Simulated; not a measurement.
## Molecular dynamics of H15Cl16, charge -1

Input:

```yaml
crystal:
  lattice:
    - [6.172461, -5.193353, 0.0]
    - [6.172461, 5.193353, 0.0]
    - [0.0, 0.0, 10.625175]
  atoms:
    - { symbol: H, position: [0.4690352, 0.0309648, 0.3365918] }
    - { symbol: H, position: [0.0309648, 0.4690352, 0.0865918] }
    - { symbol: Cl, position: [0.3789937, 0.1210063, 0.2484082] }
    - { symbol: Cl, position: [0.1210063, 0.3789937, 0.4984082] }
    - { symbol: H, position: [0.4690352, 0.0309648, 0.8365918] }
    - { symbol: H, position: [0.0309648, 0.4690352, 0.5865918] }
    - { symbol: Cl, position: [0.3789937, 0.1210063, 0.7484082] }
    - { symbol: Cl, position: [0.1210063, 0.3789937, 0.9984082] }
    - { symbol: H, position: [0.4690352, 0.5309648, 0.3365918] }
    - { symbol: H, position: [0.0309648, 0.9690352, 0.0865918] }
    - { symbol: Cl, position: [0.3789937, 0.6210063, 0.2484082] }
    - { symbol: Cl, position: [0.1210063, 0.8789937, 0.4984082] }
    - { symbol: H, position: [0.4690352, 0.5309648, 0.8365918] }
    - { symbol: H, position: [0.0309648, 0.9690352, 0.5865918] }
    - { symbol: Cl, position: [0.3789937, 0.6210063, 0.7484082] }
    - { symbol: Cl, position: [0.1210063, 0.8789937, 0.9984082] }
    - { symbol: H, position: [0.9690352, 0.0309648, 0.3365918] }
    - { symbol: H, position: [0.5309648, 0.4690352, 0.0865918] }
    - { symbol: Cl, position: [0.8789937, 0.1210063, 0.2484082] }
    - { symbol: Cl, position: [0.6210063, 0.3789937, 0.4984082] }
    - { symbol: H, position: [0.5309648, 0.4690352, 0.5865918] }
    - { symbol: Cl, position: [0.8789937, 0.1210063, 0.7484082] }
    - { symbol: Cl, position: [0.6210063, 0.3789937, 0.9984082] }
    - { symbol: H, position: [0.9690352, 0.5309648, 0.3365918] }
    - { symbol: H, position: [0.5309648, 0.9690352, 0.0865918] }
    - { symbol: Cl, position: [0.8789937, 0.6210063, 0.2484082] }
    - { symbol: Cl, position: [0.6210063, 0.8789937, 0.4984082] }
    - { symbol: H, position: [0.9690352, 0.5309648, 0.8365918] }
    - { symbol: H, position: [0.5309648, 0.9690352, 0.5865918] }
    - { symbol: Cl, position: [0.8789937, 0.6210063, 0.7484082] }
    - { symbol: Cl, position: [0.6210063, 0.8789937, 0.9984082] }
total_charge: -1
basis:
  ecutwfc: 420.0
kpoints:
  mp_grid: { grid: [1, 1, 1] }
hamiltonian:
  xc: pbe
scf:
  occupations: { method: fermi_dirac, width: 0.05 }
  lower_state_search: "off"
md:
  timestep: 0.5
  n_steps: 290
  ensemble: nvt_langevin
  temperature: 1200.0
  initial_velocities: maxwell_boltzmann
  seed: 341152
  friction: 0.005
```

Run as:

```bash
$ dft run input.yaml --threads 1 --pin off --max-ram 3072MiB --backend cpu --events-out ev --progress --plain --runs-dir out
```

It starts from an unrelaxed structure (largest force component 0.84 eV/Å).

Output, in part (step lines):

```
md step     0: t =     0.00 fs  T =  1161.3 K  F+E_penalty+E_count = -17523.85522211 eV  E_kin = 4.653360 eV  (9 SCF iters)
md step     1: t =     0.50 fs  T =  1130.1 K  F+E_penalty+E_count = -17523.78478070 eV  E_kin = 4.528210 eV  (7 SCF iters)
md step     2: t =     1.00 fs  T =  1074.2 K  F+E_penalty+E_count = -17523.62672356 eV  E_kin = 4.304384 eV  (7 SCF iters)
md step     3: t =     1.50 fs  T =  1047.5 K  F+E_penalty+E_count = -17523.40497478 eV  E_kin = 4.197417 eV  (7 SCF iters)
md step     4: t =     2.00 fs  T =  1006.6 K  F+E_penalty+E_count = -17523.16442524 eV  E_kin = 4.033329 eV  (7 SCF iters)
md step     5: t =     2.50 fs  T =   947.0 K  F+E_penalty+E_count = -17522.97530567 eV  E_kin = 3.794862 eV  (5 SCF iters)
md step     6: t =     3.00 fs  T =   935.0 K  F+E_penalty+E_count = -17522.89311752 eV  E_kin = 3.746713 eV  (5 SCF iters)
md step     7: t =     3.50 fs  T =   917.4 K  F+E_penalty+E_count = -17522.91581191 eV  E_kin = 3.676205 eV  (5 SCF iters)
[... lines left out ...]
md step   290: t =   145.00 fs  T =   990.9 K  F+E_penalty+E_count = -17522.50858258 eV  E_kin = 3.970495 eV  (7 SCF iters)
```

The steps, from the saved trajectory:

```tsv
time (fs)	T (K)	potential energy less start (eV)
0.0	1161	0.000
4.5	995	0.718
9.0	927	0.971
13.5	1006	0.730
18.0	897	1.183
22.5	828	1.631
27.0	951	1.149
31.5	1051	1.196
36.0	843	1.734
40.5	805	1.793
45.0	992	1.330
49.5	949	1.428
54.0	717	2.256
58.5	796	1.702
63.0	786	2.111
67.5	789	2.134
72.0	818	1.950
76.5	971	1.528
81.0	866	2.014
85.5	854	2.122
90.0	887	1.706
94.5	1081	1.334
99.0	890	2.150
103.5	1013	1.504
108.0	1032	1.486
112.5	913	1.824
117.0	846	2.037
121.5	947	1.519
126.0	939	1.524
130.5	783	1.942
135.0	795	2.119
139.5	927	1.568
144.0	1004	1.417
```

The run went to its last step. The mean temperature of the second half is 24 % below the set value. A run of 0.14 ps of so small a system gives no equilibrium averages. Limits of this set-up: coarse k mesh, charged cell in a uniform background, uncorrected.

Mean squared displacements from the first frame to the last, about the centre of mass: H 3.42 Å², Cl 0.61 Å².

Last frame:

```xyz
31
Lattice="6.1725 -5.1934 0.0000 6.1725 5.1934 0.0000 0.0000 0.0000 10.6252" Properties=species:S:1:pos:R:3
H 3.429 -2.200 3.446
H 2.279 2.049 0.811
Cl 3.516 -1.088 2.856
Cl 2.361 1.125 4.929
H 4.245 -1.450 7.328
H 1.211 1.496 4.213
Cl 3.258 -1.489 8.185
Cl 2.289 1.163 10.569
H 5.656 2.674 1.517
H 5.244 4.446 -0.524
Cl 5.631 2.183 2.675
Cl 6.562 4.035 5.149
H 8.375 0.641 7.900
H 6.674 6.207 6.489
Cl 7.378 1.438 8.108
Cl 6.082 3.449 10.076
H 6.144 -5.449 4.453
H 6.093 -0.520 1.784
Cl 5.708 -3.754 3.224
Cl 5.766 -0.542 5.600
H 5.367 -1.740 5.429
Cl 5.808 -3.815 7.498
Cl 5.992 -0.427 11.121
H 9.131 -1.168 3.003
H 10.554 1.777 0.936
Cl 8.424 -1.376 2.023
Cl 9.193 1.255 5.068
H 8.250 -1.526 7.068
H 10.348 0.798 5.289
Cl 9.504 -1.438 7.244
Cl 9.910 0.993 10.773
```

Run time: 13 min on 1 thread of Arm Neoverse V2 (shared host), peak memory 0.55 GiB.
